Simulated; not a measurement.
**TaVN2 under changes of volume**

One of the cells (9.990 Å³/atom); the others are scaled copies at fixed shape and fractional positions:

```
Ta V N
1.0
     3.04987    0.00000    0.00000
     0.00000    3.04987    0.00000
     0.00000    0.00000    4.29606
Ta V N
1 1 2
Direct
  0.00000 0.00000 0.00000
  0.50000 0.50000 0.50000
  0.50000 0.50000 0.00000
  0.00000 0.00000 0.50000
```

The cell comes from a database or a generator and needn't be the stable form of this composition.

- Program: an electronic-structure code
- Functional: LDA
- Potentials or basis: built-in PAW
- Cutoff: 420 eV (not typed: the program's choice for these potentials)
- k mesh: 9 × 9 × 6
- Occupations: fermi-dirac, width 0.05 eV
- Spin: collinear spin, ferromagnetic start
- Starting moments: [0.0, 2.0, 0.0, 0.0] μB

| volume (Å³/atom) | energy over the lowest point (meV/atom) | pressure (GPa) | moment (μB per cell) |
| --- | --- | --- | --- |
| 9.391 | 0.00 | 0.6 | 0.00 |
| 9.591 | 4.05 | -6.8 | 0.00 |
| 9.790 | 16.84 | -13.4 | 0.00 |
| 9.990 | 37.46 | -19.3 | 0.17 |
| 10.190 | 64.77 | -24.4 | 0.43 |
| 10.390 | ? | ? | ? |
| 10.590 | 136.15 | -32.5 | 0.83 |

Q: What does the run at 10.390 Å³/atom give?

A: Energy over the lowest point 97.91 meV/atom; pressure -28.6 GPa; moment 0.68 μB per cell.

Worked out: A Birch-Murnaghan fit of order 3 (a polynomial in V^(-2/3)) to the other rows has its minimum at 9.41 Å³/atom with B0 = V·E''(V) = 379 GPa and B' = 5.5 at fixed shape and positions, which overstates the stiffness. It gives 97.93 meV/atom at 10.390 Å³/atom, against the run's 97.91, and -dE/dV = -28.7 GPa, against -28.6. A parabola through the other rows of the moment, of slope 1.25 μB per Å³/atom there, gives 0.58 μB, against the run's 0.68.

Energies are extrapolated to zero smearing.

Caveats: the PAW data sets come from PBE, with cores solved anew for the run's functional, which leaves a small shift of forces and pressure; the starting moments weren't kept (some runs).

Time and hardware: 7 timed runs behind this (LDA single point; inputs of 4 atoms) took 6.7 to 13 s of wall time each (median 9.3 s), on 2 threads of Intel Xeon Platinum 8375C (Ice Lake). Launch command: `dft run input.yaml --threads 2 --pin off --max-ram 5632MiB --backend cpu --events-out ev --progress --plain --runs-dir out`. The hosts were shared, so the times are rough. The program was a development build.
